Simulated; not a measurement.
**AlGaAs2: relaxation and set-up runs**

Aim: relax AlGaAs2, then run the references that a scan would need.

Computed with an electronic-structure code (DFT PBE, scalar-relativistic, plane waves, PAW, unless a step's input says otherwise).

## (1) The structure to begin with

Symmetry: R3m, No. 160, trigonal system. The conventional cell has a = 4.011 Å, b = 4.011 Å, c = 19.638 Å, α = 90.00°, β = 90.00°, γ = 120.00°. Around Al (site symmetry 3m) lie 4 As at 2.45 to 2.46 Å. Ga (site symmetry 3m) is surrounded by 4 As at 2.46 Å. As (site symmetry 3m) has 1 Al at 2.46 Å and 3 Ga at 2.46 Å as nearest neighbours. Around As (site symmetry 3m) lie 3 Al at 2.45 Å and 1 Ga at 2.46 Å.

Structure file:

```cif
data_structure
_symmetry_space_group_name_H-M 'R3m:H'
_symmetry_Int_Tables_number 160
_cell_length_a 4.0113
_cell_length_b 4.0113
_cell_length_c 19.6376
_cell_angle_alpha 90.000
_cell_angle_beta 90.000
_cell_angle_gamma 120.000
_cell_volume 273.65
loop_
_atom_site_label
_atom_site_type_symbol
_atom_site_symmetry_multiplicity
_atom_site_Wyckoff_symbol
_atom_site_fract_x
_atom_site_fract_y
_atom_site_fract_z
_atom_site_occupancy
Al1 Al 3 a 0.00000 0.00000 0.00024 1
Ga1 Ga 3 a 0.33333 0.66667 0.16654 1
As1 As 3 a 0.66667 0.33333 0.20849 1
As2 As 3 a 0.33333 0.66667 0.04140 1
```

Source of the structure: the Materials Project (structure only).

## (2) Probe: one point at the start

File input.yaml:

```yaml
crystal:
  lattice:
    - [2.0056614335, 1.1579691685, 6.5458783057]
    - [-2.0056614335, 1.1579691685, 6.5458783057]
    - [0.0, -2.3159383371, 6.5458783057]
  atoms:
    - { symbol: Al, position: [0.99975888, 0.99975888, 0.99975888] }
    - { symbol: Ga, position: [0.50012895, 0.50012895, 0.50012895] }
    - { symbol: As, position: [0.12484424, 0.12484424, 0.12484424] }
    - { symbol: As, position: [0.62526893, 0.62526893, 0.62526893] }
basis:
  ecutwfc: 420
kpoints:
  mp_grid: { grid: [6, 6, 6] }
hamiltonian:
  xc: pbe
  pseudopotentials: { kind: paw, paw: { folder: soft_1 } }
scf:
  occupations: { method: gaussian, width: 0.1 }
output:
  forces: true
  stress: true
  eigenvalues: true
```

Run with:

```bash
dft run input.yaml --threads 1 --pin off --max-ram 2048MiB --backend cpu --events-out ev --progress --plain --runs-dir out
```

Log, cut to the lines that bear on the results:

```text
[...]
SCF converged after 9 iterations
Free energy (F): -14034.445065 eV
[...]
E sigma→0 (E₀):  -14034.445065 eV
Fermi energy:    7.383300 eV
[...]
--- Forces (eV/Å), atoms counted from 1 ---
  atom   1  Al     0.00000000     0.00000000    -0.00293033
  atom   2  Ga     0.00000000     0.00000000    -0.00303952
  atom   3  As    -0.00000000     0.00000000    -0.04293017
  atom   4  As     0.00000000    -0.00000000     0.04890910
[...]
--- Stress (GPa, compression-positive) ---
        2.421173       0.000000       0.000000
        0.000000       2.421173       0.000000
        0.000000       0.000000       2.342592
  P = ⅓ Tr σ = 2.3950 GPa (23.950 kbar)
--- Band table (eV; the first three rows and the last of 32) ---
[...]
```

It took 6.2 s on 1 thread of AMD EPYC 7R43 (Zen 3), shared host; peak memory 0.41 GiB.

The probe gives pressure 2.4 GPa, largest force 0.05 eV/Å, gap on this mesh 0.89 eV. The gap decides the next run's mesh: 9×9×9 points and a smearing of 0.02 eV.

## (3) Relaxing cell and atoms

Changes to input.yaml since step 2:

```diff
@@ -13,3 +13,3 @@
 kpoints:
-  mp_grid: { grid: [6, 6, 6] }
+  mp_grid: { grid: [9, 9, 9] }
 hamiltonian:
@@ -18,3 +18,3 @@
 scf:
-  occupations: { method: gaussian, width: 0.1 }
+  occupations: { method: gaussian, width: 0.02 }
 output:
@@ -23 +23,6 @@
   eigenvalues: true
+relax:
+  adjacent_minimum: "off"
+  f_tol: 0.005
+  max_steps: 80
+  cell: { stress_tol: 0.05 }
```

Run with:

```bash
dft run input.yaml --threads 1 --pin off --max-ram 2048MiB --backend cpu --events-out ev --progress --plain --runs-dir out
```

Log:

```text
Warning: RAYON_NUM_THREADS=1 ignored (pool sized by the plan → 1); use --threads N
basis.fft_grid_basis auto: the FFT boxes are laid along the combinations [[1, 0, -1], [0, 1, -1], [0, 0, 1]] of the cell's own vectors, 4.011, 4.011 and 6.943 Å long. The dense box has 27×27×48 points. Along the cell's own vectors, as sized, it would have 48×48×48, 3.16 times as many. Of the 6 symmetry operations that the crystal satisfies within crystal.symmetry.tolerance (time reversal apart; of a slab, those that keep its plane) the dense box along the cell's own vectors carries 6, and the one as laid loses 4 of those. basis.fft_grid_basis: typed keeps the cell's own vectors: state it where this run's energies or levels are differenced outside the engine with another run's, or held beside a run that keeps those vectors.
Engine: dft, x86_64-unknown-linux-gnu
Pseudopotentials: kind: paw
Pseudopotential: Al, paw, valence charge 3, recommended cutoff 420 eV (normal), <dir>
Pseudopotential: Ga, paw, valence charge 13, recommended cutoff 420 eV (normal), <dir>
Pseudopotential: As, paw, valence charge 15, recommended cutoff 420 eV (normal), <dir>
Functional definition: PBE
  parameter kappa = 0.804
  parameter beta = 0.06672455060314922
  exchange = pbe_x(kappa = kappa, mu = beta*pi^2/3)
  correlation = pbe_c(beta = beta)
Crystal: 4 atoms, lattice volume = 91.217 Å³
Basis set: ecut = 420 eV, 1779 PW (Γ), FFT grids on a1−a3, a2−a3, a3, exchange–correlation on 54×54×96 points (8 copies of the dense FFT grid, shifted against one another)
Bands: 28, of which v1, the nominal top of the filled ones, is band 23 counted from 1 (22 counted from 0)
Symmetry: 6 space group operations
Space group: R3m (ITA 160), of the structure as read, at distance tolerance 4.5e-5 Å
k-points: 85 of 729 (time reversal used)
Non-local potential: Al, projectors of the file, l = 0: 2, l = 1: 2, l = 2: 1
Non-local potential: Ga, projectors of the file, l = 0: 2, l = 1: 2, l = 2: 3, l = 3: 1
Non-local potential: As, projectors of the file, l = 0: 2, l = 1: 2, l = 2: 3, l = 3: 1
PAW form: soft (Blöchl's): semilocal exchange-correlation on the pseudo side does not see the compensation charge
PAW one-centre angular grid: Al, 110 points (default); XC on 64 Gauss nodes
PAW one-centre angular grid: Ga, 590 points (default); XC on 64 Gauss nodes
PAW one-centre angular grid: As, 590 points (default); XC on 64 Gauss nodes
Initial density: superposition of atomic densities (chi_scale 0.1, normalization cell, long waves kept (reshape's long-wave potential 0.04 eV rms))
Initial wavefunctions: pseudopotential atomic-orbital guess
Functional: x = pbe(κ = 0.804, μ = 0.2195149727645171), c = pbe(β = 0.06672455060314922)
SCF iter   1: F=—  HF=-14034.674102 eV  |F-HF|=—  |Δ(HF+E_count)|=         —  Δρ=4.20e-2  dr2=1.13e0  ethr=3.10e-3  ⟨swp⟩=6.5  Hψ=10431  notcnv=0
preconditioner: auto → Resta (q_TF=auto, 2.434 Å⁻¹)  ε∞=3.4  [insulator: Δε(μ)=0.957 eV  Ē_g=12.879 eV  σ=0.020 eV  W_gap=1.00  n_scr=28 (ndim 8)  ℏωp=19.8 eV  f_vac=0.000  D(μ)=0.00/eV (n_scr^D=0)  ε∞_Penn≈3.4]
SCF iter   2: F=—  HF=-14034.530322 eV  |F-HF|=—  |Δ(HF+E_count)|=   1.44e-1  Δρ=2.28e-2  dr2=3.79e-1  ethr=2.46e-3  ⟨swp⟩=2.0  Hψ=3400  notcnv=0  defer=85
SCF iter   3: F=—  HF=-14034.473257 eV  |F-HF|=—  |Δ(HF+E_count)|=   5.71e-2  Δρ=4.39e-3  dr2=1.84e-2  ethr=8.24e-4  ⟨swp⟩=2.1  Hψ=3748  notcnv=0  defer=85
SCF iter   4: F=—  HF=-14034.458165 eV  |F-HF|=—  |Δ(HF+E_count)|=   1.51e-2  Δρ=2.07e-3  dr2=3.21e-3  ethr=3.99e-5  ⟨swp⟩=3.1  Hψ=4476  notcnv=0  defer=85
SCF iter   5: F=—  HF=-14034.461423 eV  |F-HF|=—  |Δ(HF+E_count)|=   3.26e-3  Δρ=4.59e-4  dr2=2.65e-4  ethr=6.98e-6  ⟨swp⟩=2.1  Hψ=3745  notcnv=0  defer=85
SCF iter   6: F=—  HF=-14034.461589 eV  |F-HF|=—  |Δ(HF+E_count)|=   1.66e-4  Δρ=2.06e-4  dr2=4.48e-5  ethr=5.75e-7  ⟨swp⟩=2.0  Hψ=4276  notcnv=0  defer=85
SCF iter   7: F=—  HF=-14034.461649 eV  |F-HF|=—  |Δ(HF+E_count)|=   5.97e-5  Δρ=7.32e-5  dr2=3.63e-6  ethr=9.74e-8  ⟨swp⟩=2.0  Hψ=3883  notcnv=0  defer=84
SCF iter   8: F=—  HF=-14034.461658 eV  |F-HF|=—  |Δ(HF+E_count)|=   8.40e-6  Δρ=1.67e-5  dr2=2.47e-7  ethr=7.88e-9  ⟨swp⟩=2.9  Hψ=4090  notcnv=0  defer=84
SCF iter   9: F=-14034.461658 eV  HF=-14034.461658 eV  |F-HF|=2.42e-8  |Δ(HF+E_count)|=   2.93e-7  Δρ=4.54e-6  dr2=2.00e-8  ethr=2.17e-10  ⟨swp⟩=10.2  Hψ=11928  notcnv=0
SCF 1 converged in 9 iterations: F = -14034.461658 eV  dr2 = 2.00e-8
relax step   1: F+E_penalty+E_count = -14034.46165779 eV  Δ(F+E_penalty+E_count) = +0.000e0 eV  max|allowed force component| = 4.489e-2 eV/Å  Δτ_max = 0.0000 Å  P = +2.395 GPa  Ω = 91.217 Å³  (9 SCF iters, dr2 threshold 1.00e-7 eV, accepted)
Crystal: 4 atoms, lattice volume = 93.992 Å³
Basis set: ecut = 420 eV, 1853 PW (Γ), FFT grids on a1−a3, a2−a3, a3, exchange–correlation on 54×54×96 points (8 copies of the dense FFT grid, shifted against one another)
Initial density: handed on by an earlier stage of this run
Initial wavefunctions: those handed on with the density
iter 1 solved again at ethr=4.55e-6 eV; its pass at ethr=3.10e-3 eV (dr2=2.09e-3 eV) is discarded
SCF iter   1: F=—  HF=-14034.484400 eV  |F-HF|=—  |Δ(HF+E_count)|=         —  Δρ=1.33e-3  dr2=2.07e-3  ethr=4.55e-6  ⟨swp⟩=1.8  Hψ=13065  notcnv=0
preconditioner: auto → Resta (q_TF=auto, 2.422 Å⁻¹)  ε∞=3.5  [insulator: Δε(μ)=0.709 eV  Ē_g=12.406 eV  σ=0.020 eV  W_gap=1.00  n_scr=28 (ndim 8)  ℏωp=19.5 eV  f_vac=0.045  D(μ)=0.00/eV (n_scr^D=0)  ε∞_Penn≈3.5]
SCF iter   2: F=—  HF=-14034.484146 eV  |F-HF|=—  |Δ(HF+E_count)|=   2.54e-4  Δρ=7.75e-4  dr2=7.74e-4  ethr=4.50e-6  ⟨swp⟩=1.0  Hψ=2380  notcnv=0
SCF iter   3: F=—  HF=-14034.484153 eV  |F-HF|=—  |Δ(HF+E_count)|=   6.42e-6  Δρ=1.43e-4  dr2=3.17e-5  ethr=1.68e-6  ⟨swp⟩=2.5  Hψ=3430  notcnv=0
SCF iter   4: F=—  HF=-14034.484173 eV  |F-HF|=—  |Δ(HF+E_count)|=   2.02e-5  Δρ=9.78e-5  dr2=7.90e-6  ethr=6.89e-8  ⟨swp⟩=2.0  Hψ=4335  notcnv=0
SCF iter   5: F=—  HF=-14034.484183 eV  |F-HF|=—  |Δ(HF+E_count)|=   9.93e-6  Δρ=3.10e-5  dr2=1.28e-6  ethr=1.72e-8  ⟨swp⟩=2.0  Hψ=3485  notcnv=0
SCF iter   6: F=-14034.484184 eV  HF=-14034.484184 eV  |F-HF|=1.26e-7  |Δ(HF+E_count)|=   1.02e-6  Δρ=1.14e-5  dr2=1.34e-7  ethr=8.70e-10  ⟨swp⟩=6.5  Hψ=11571  notcnv=0
SCF 2 converged in 6 iterations: F = -14034.484184 eV  dr2 = 1.34e-7
relax step   2: F+E_penalty+E_count = -14034.48418380 eV  Δ(F+E_penalty+E_count) = -2.253e-2 eV  max|allowed force component| = 9.069e-3 eV/Å  Δτ_max = 0.0044 Å  P = +0.297 GPa  Ω = 93.992 Å³  energy of the carried Pulay correction = -4.589e-4 eV  (6 SCF iters, dr2 threshold 4.00e-7 eV, accepted)
Crystal: 4 atoms, lattice volume = 94.400 Å³
iter 1 solved again at ethr=1.05e-7 eV; its pass at ethr=3.10e-3 eV (dr2=4.82e-5 eV) is discarded
SCF iter   1: F=—  HF=-14034.484510 eV  |F-HF|=—  |Δ(HF+E_count)|=         —  Δρ=2.30e-4  dr2=4.67e-5  ethr=1.05e-7  ⟨swp⟩=2.0  Hψ=11789  notcnv=0
preconditioner: auto → Resta (q_TF=auto, 2.420 Å⁻¹)  ε∞=3.5  [insulator: Δε(μ)=0.686 eV  Ē_g=12.398 eV  σ=0.020 eV  W_gap=1.00  n_scr=28 (ndim 8)  ℏωp=19.5 eV  f_vac=0.040  D(μ)=0.00/eV (n_scr^D=0)  ε∞_Penn≈3.5]
SCF iter   2: F=—  HF=-14034.484516 eV  |F-HF|=—  |Δ(HF+E_count)|=   6.56e-6  Δρ=1.29e-4  dr2=1.78e-5  ethr=1.02e-7  ⟨swp⟩=1.0  Hψ=2380  notcnv=0
SCF iter   3: F=—  HF=-14034.484517 eV  |F-HF|=—  |Δ(HF+E_count)|=   9.85e-7  Δρ=2.39e-5  dr2=7.92e-7  ethr=3.87e-8  ⟨swp⟩=3.0  Hψ=4334  notcnv=0
SCF iter   4: F=-14034.484517 eV  HF=-14034.484517 eV  |F-HF|=2.36e-7  |Δ(HF+E_count)|=   1.40e-7  Δρ=1.68e-5  dr2=2.11e-7  ethr=4.96e-10  ⟨swp⟩=6.3  Hψ=11506  notcnv=0
SCF 3 converged in 4 iterations: F = -14034.484517 eV  dr2 = 2.11e-7
relax step   3: F+E_penalty+E_count = -14034.48451744 eV  Δ(F+E_penalty+E_count) = -3.336e-4 eV  max|allowed force component| = 5.437e-3 eV/Å  Δτ_max = 0.0013 Å  P = +0.015 GPa  Ω = 94.400 Å³  energy of the carried Pulay correction = -5.253e-4 eV  (4 SCF iters, dr2 threshold 2.28e-7 eV, accepted)
Crystal: 4 atoms, lattice volume = 94.425 Å³
iter 1 solved again at ethr=6.20e-9 eV; its pass at ethr=3.10e-3 eV (dr2=2.85e-6 eV) is discarded
SCF iter   1: F=—  HF=-14034.484505 eV  |F-HF|=—  |Δ(HF+E_count)|=         —  Δρ=7.59e-5  dr2=2.92e-6  ethr=6.20e-9  ⟨swp⟩=2.0  Hψ=11659  notcnv=0
preconditioner: auto → Resta (q_TF=auto, 2.420 Å⁻¹)  ε∞=3.5  [insulator: Δε(μ)=0.685 eV  Ē_g=12.399 eV  σ=0.020 eV  W_gap=1.00  n_scr=28 (ndim 8)  ℏωp=19.5 eV  f_vac=0.039  D(μ)=0.00/eV (n_scr^D=0)  ε∞_Penn≈3.5]
SCF iter   2: F=—  HF=-14034.484517 eV  |F-HF|=—  |Δ(HF+E_count)|=   1.18e-5  Δρ=3.88e-5  dr2=8.31e-7  ethr=6.20e-9  ⟨swp⟩=2.4  Hψ=2958  notcnv=0
SCF iter   3: F=—  HF=-14034.484517 eV  |F-HF|=—  |Δ(HF+E_count)|=   1.14e-7  Δρ=8.19e-6  dr2=7.09e-8  ethr=1.81e-9  ⟨swp⟩=2.0  Hψ=3485  notcnv=0
SCF iter   4: F=—  HF=-14034.484517 eV  |F-HF|=—  |Δ(HF+E_count)|=   1.42e-8  Δρ=4.11e-6  dr2=1.80e-8  ethr=1.54e-10  ⟨swp⟩=2.0  Hψ=3485  notcnv=0
SCF iter   5: F=—  HF=-14034.484517 eV  |F-HF|=—  |Δ(HF+E_count)|=   5.50e-9  Δρ=1.26e-6  dr2=2.61e-9  ethr=3.92e-11  ⟨swp⟩=2.0  Hψ=3460  notcnv=0
SCF iter   6: F=-14034.484517 eV  HF=-14034.484517 eV  |F-HF|=2.33e-10  |Δ(HF+E_count)|=   3.45e-9  Δρ=3.76e-7  dr2=2.04e-10  ethr=4.02e-12  ⟨swp⟩=4.5  Hψ=8652  notcnv=0
SCF 4 converged in 6 iterations: F = -14034.484517 eV  dr2 = 2.04e-10
relax step   4: F+E_penalty+E_count = -14034.48451736 eV  Δ(F+E_penalty+E_count) = +8.523e-8 eV  max|allowed force component| = 2.219e-3 eV/Å  Δτ_max = 0.0007 Å  P = -0.002 GPa  Ω = 94.425 Å³  energy of the carried Pulay correction = -5.293e-4 eV  (6 SCF iters, dr2 threshold 1.85e-9 eV, accepted)
Basis set: ecut = 420 eV, 1853 PW (Γ), FFT grids on a1−a3, a2−a3, a3, exchange–correlation on 60×60×96 points (8 copies of the dense FFT grid, shifted against one another)
Initial wavefunctions: pseudopotential atomic-orbital guess (no wavefunctions were taken with the density)
iter 1 solved again at ethr=3.01e-7 eV; its pass at ethr=3.10e-3 eV (dr2=1.39e-4 eV) is discarded
SCF iter   1: F=—  HF=-14034.483596 eV  |F-HF|=—  |Δ(HF+E_count)|=         —  Δρ=2.57e-4  dr2=1.65e-6  ethr=3.01e-7  ⟨swp⟩=2.5  Hψ=15892  notcnv=0
preconditioner: auto → Resta (q_TF=auto, 2.420 Å⁻¹)  ε∞=3.5  [insulator: Δε(μ)=0.686 eV  Ē_g=12.399 eV  σ=0.020 eV  W_gap=1.00  n_scr=28 (ndim 8)  ℏωp=19.5 eV  f_vac=0.039  D(μ)=0.00/eV (n_scr^D=0)  ε∞_Penn≈3.5]
SCF iter   2: F=—  HF=-14034.484696 eV  |F-HF|=—  |Δ(HF+E_count)|=   1.10e-3  Δρ=1.32e-4  dr2=6.76e-7  ethr=3.60e-9  ⟨swp⟩=2.0  Hψ=3465  notcnv=0
SCF iter   3: F=—  HF=-14034.485055 eV  |F-HF|=—  |Δ(HF+E_count)|=   3.59e-4  Δρ=2.40e-5  dr2=2.83e-8  ethr=1.47e-9  ⟨swp⟩=2.0  Hψ=3425  notcnv=0
SCF iter   4: F=—  HF=-14034.485067 eV  |F-HF|=—  |Δ(HF+E_count)|=   1.24e-5  Δρ=1.93e-6  dr2=2.42e-9  ethr=6.15e-11  ⟨swp⟩=2.0  Hψ=3485  notcnv=0
SCF iter   5: F=—  HF=-14034.485067 eV  |F-HF|=—  |Δ(HF+E_count)|=   2.59e-8  Δρ=6.44e-7  dr2=5.22e-10  ethr=5.27e-12  ⟨swp⟩=2.0  Hψ=3485  notcnv=0
SCF iter   6: F=—  HF=-14034.485067 eV  |F-HF|=—  |Δ(HF+E_count)|=   2.99e-9  Δρ=4.90e-7  dr2=9.66e-11  ethr=1.14e-12  ⟨swp⟩=2.0  Hψ=3495  notcnv=0
SCF iter   7: F=-14034.485067 eV  HF=-14034.485067 eV  |F-HF|=1.46e-11  |Δ(HF+E_count)|=   4.30e-9  Δρ=9.79e-8  dr2=8.45e-12  ethr=1.00e-12  ⟨swp⟩=4.0  Hψ=8593  notcnv=0
SCF 5 converged in 7 iterations: F = -14034.485067 eV  dr2 = 8.45e-12
relax step   5: F+E_penalty+E_count = -14034.48506702 eV  Δ(F+E_penalty+E_count) = -5.497e-4 eV  max|allowed force component| = 2.182e-3 eV/Å  Δτ_max = 0.0000 Å  P = +0.002 GPa  Ω = 94.425 Å³  stress off target by 4.05e-3 GPa  SCF on the basis re-selected at this cell (its energy is not comparable with the rows above)  (7 SCF iters)
basis re-selected at this cell: Δ(F+E_penalty+E_count) = -5.497e-4 eV, ΔP = +0.003 GPa vs the last step (what re-selecting the basis moved, of the pressure what is left beyond the Pulay correction that the steps carried, after the strain that the cell walked since its last selection, with what the two solves' SCF thresholds leave and, on support functions, any second-order correction that the steps lacked; it is no measure of the basis error at this ecutwfc). The dense FFT grid was sized anew with the basis: this SCF ran on 30×30×48 points, the steps before it on 27×27×48, so part of this shift can come from that change (see relax.cell in the input reference). This SCF's stress stands 4.05e-3 GPa from its target on what of the cell is left free (relax.cell.stress_tol is 5.00e-2 GPa) and its largest allowed force component is 2.18e-3 eV/Å (relax.f_tol is 5.00e-3 eV/Å): within both
SCF converged after 7 iterations
Free energy (F): -14034.485067 eV
Harris-Foulkes:  -14034.485067 eV  (|F-HF|=1.46e-11)
Internal energy: -14034.485067 eV  (E = F + TS)
E sigma→0 (E₀):  -14034.485067 eV
Fermi energy:    6.871938 eV
--- Per-component energies (eV) ---
  E_band       = -617.350181
  E_kinetic    = 328.541305
  E_local      = -6472.362872  (includes V_loc(G=0)·N_el)
  E_nonlocal   = -869.609326
  E_hartree    = 3631.485887
  E_xc         = -241.184807
  E_vxc        = -231.793852  (∫ρ·V_xc dr)
  E_paw        = -6487.826209  (= ΣΔE_a)
  E_vpaw       = -635.096946  (= ΣTr[D̂ρ^β])
  E_aug_tail   = -0.000234  (compensation charges beyond the density's cutoff)
  E_ewald      = -3923.528812
  E_smearing   = -0.000000  (= −TS)
  E_closure    = 0.000000  (closes the sum)
  Σ components = -14034.485067   (vs F -14034.485067, Δ=0.00e0)
--- Forces (eV/Å), atoms counted from 1 ---
  atom   1  Al     0.00000000    -0.00000000     0.00021489
  atom   2  Ga     0.00000000     0.00000000    -0.00174871
  atom   3  As     0.00000000    -0.00000000     0.00218148
  atom   4  As     0.00000000     0.00000000    -0.00064790
  max |Σ_I F_I| component: 2.34e-7 eV/Å
--- Stress (GPa, compression-positive) ---
        0.004054       0.000000       0.000000
        0.000000       0.004054       0.000000
        0.000000       0.000000      -0.002698
  P = ⅓ Tr σ = 0.0018 GPa (0.018 kbar)
--- Band table (eV; the first three rows and the last of 85) ---
  k-point 0: bands = ["-28.2954", "-28.2954", "-28.2727", "-28.2724", "-28.2724", "-28.1666", "-28.1553", "-28.1553", "-28.1377", "-28.1377", "-8.0278", "-7.9860", "-7.9860", "-7.9289", "-7.9289", "-5.5218", "-4.0281", "0.6197", "5.5604", "5.5604", "6.4986", "6.5289", "6.5289", "7.2146", "8.2771", "10.4949", "10.4949", "10.4955"]
  k-point 1: bands = ["-28.2954", "-28.2952", "-28.2726", "-28.2725", "-28.2724", "-28.1666", "-28.1554", "-28.1553", "-28.1377", "-28.1376", "-8.0284", "-7.9888", "-7.9832", "-7.9303", "-7.9287", "-5.4060", "-3.9568", "0.6998", "4.6963", "5.2389", "5.4177", "6.2560", "6.3103", "8.3125", "9.0404", "10.2772", "10.8878", "10.8990"]
  k-point 2: bands = ["-28.2954", "-28.2949", "-28.2726", "-28.2724", "-28.2724", "-28.1664", "-28.1555", "-28.1553", "-28.1378", "-28.1373", "-8.0337", "-7.9917", "-7.9766", "-7.9337", "-7.9276", "-5.0729", "-3.7732", "0.8638", "3.4889", "3.7163", "5.1154", "5.7070", "5.7481", "8.9899", "9.4746", "10.1198", "11.6574", "11.7547"]
  k-point 84: bands = ["-28.2954", "-28.2952", "-28.2726", "-28.2725", "-28.2724", "-28.1666", "-28.1554", "-28.1553", "-28.1377", "-28.1376", "-8.0297", "-7.9882", "-7.9832", "-7.9303", "-7.9286", "-4.9457", "-4.6842", "2.4252", "3.1265", "4.9622", "5.5108", "5.5436", "6.0874", "8.8607", "9.4155", "10.4458", "11.2046", "11.2104"]
--- Relaxed structure (4 steps of the walk, 4 accepted, 1 SCFs on fresh bases) ---
  F+E_penalty+E_count = -14034.48506702 eV   max|allowed force component| = 2.182e-3 eV/Å   (the final SCF, on the basis selected at the relaxed cell)
  cell:  # Å, volume = 94.4253 Å³
    - [2.0286558803346564, 1.1712450185874672, 6.623403093607915]
    - [-2.0286558803346564, 1.1712450185874672, 6.623403093607915]
    - [-6.088426551047146e-34, -2.3424900372255273, 6.623403093598969]
  atoms:
    - { symbol: Al, position: [0.9997297171610978, 0.9997297171610978, 0.9997297171610979] }
    - { symbol: Ga, position: [0.5001625390288627, 0.5001625390288627, 0.5001625390288628] }
    - { symbol: As, position: [0.12463299526651181, 0.12463299526651181, 0.12463299526651184] }
    - { symbol: As, position: [0.625475748543527, 0.625475748543527, 0.6254757485435273] }
```

Wall time 71 s (1 thread of AMD EPYC 7R43 (Zen 3), shared host); peak memory 0.52 GiB.

Step by step:

```
step  energy from step 1 (eV/cell)  largest force component (eV/Å)  pressure (GPa)  volume (Å³)
   1                        0.0000                          0.0449            2.40        91.22
   2                       -0.0225                          0.0091            0.30        93.99
   3                       -0.0229                          0.0054            0.01        94.40
   4                       -0.0229                          0.0022            0.00        94.43
   5                       -0.0234                          0.0022            0.00        94.43
```

Step 1 is the start. Step 5 repeats the geometry before it on a plane-wave basis chosen anew for that cell, so its energy need not be comparable with the rows above.

Lengths and angles in the start's conventional setting:

|  | before | after | change |
| --- | --- | --- | --- |
| a (Å) | 4.011 | 4.057 | +1.1 % |
| b (Å) | 4.011 | 4.057 | +1.1 % |
| c (Å) | 19.638 | 19.870 | +1.2 % |
| volume (Å³/atom) | 22.80 | 23.61 | +3.5 % |
| shortest distance (Å) | 2.453 | 2.480 | +1.1 % |
| space group (0.01 Å) | R3m | R3m | same |

Forces and stress were held to the start's 6 operations: a distortion of lower symmetry was not tested.

[end of part 1 of 2]
